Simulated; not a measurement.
The system is Ti3Ag.

```
Ag Ti
1.0
     4.18700    0.00000    0.00000
     0.00000    4.18700    0.00000
     0.00000    0.00000    3.95000
Ag Ti
1 3
Direct
  0.00000 0.00000 0.00000
  0.50000 0.50000 0.00000
  0.50000 0.00000 0.50000
  0.00000 0.50000 0.50000
```

* Program: an electronic-structure code
* Task: single point
* Functional: PBEsol
* Potentials or basis: all-electron LAPW, scalar-relativistic
* Cutoff: 231 eV (chosen from the basis error)
* Basis error allowed: 0.001 eV/atom
* k mesh: 7 × 7 × 7
* Occupations: fermi-dirac, width 0.05 eV
* Spin: no spin polarisation

On this cell: pressure -5.8 GPa; largest force under 0.003 eV/Å; band gap on the k mesh none (metal or under the smearing width).

The same run follows on a disturbed copy (atoms moved at random, drawn with an rms of 0.05 Å):

```xyz
4
Lattice="4.1870 0.0000 0.0000 0.0000 4.1870 0.0000 0.0000 0.0000 3.9500" Properties=species:S:1:pos:R:3 pbc="T T T"
Ag    0.0047   -0.0214    0.0178
Ti    2.0918    2.0678    0.0231
Ti    2.1081   -0.0090    1.9544
Ti   -0.0473    2.0751    1.9587
```

Q: What changes?

A: The energy (extrapolated to zero smearing) moves by +3.8 meV/atom; pressure -5.7 GPa; largest force 0.310 eV/Å; band gap on the k mesh none (metal or under the smearing width).

Forces in eV/Å, atoms in the order of the input:
```
Ag  -0.004  0.003 -0.179
Ti  -0.108  0.049 -0.213
Ti  -0.136 -0.064  0.205
Ti   0.247  0.011  0.187
```

Stress tensor (GPa, compression positive):
```
-6.47  0.00 -0.04
 0.00 -6.47  0.00
-0.04  0.00 -4.20
```

Run times: of two timed runs behind this (PBEsol single point; inputs of 4 atoms), the shorter took 17 s of wall time and the longer 2.2 min, on 2 threads of Arm Neoverse V2. Launch command: `dft run input.yaml --threads 2 --pin off --max-ram 8192MiB --backend cpu --events-out ev --progress --plain --runs-dir out`. The hosts were shared, and the program was a development build.
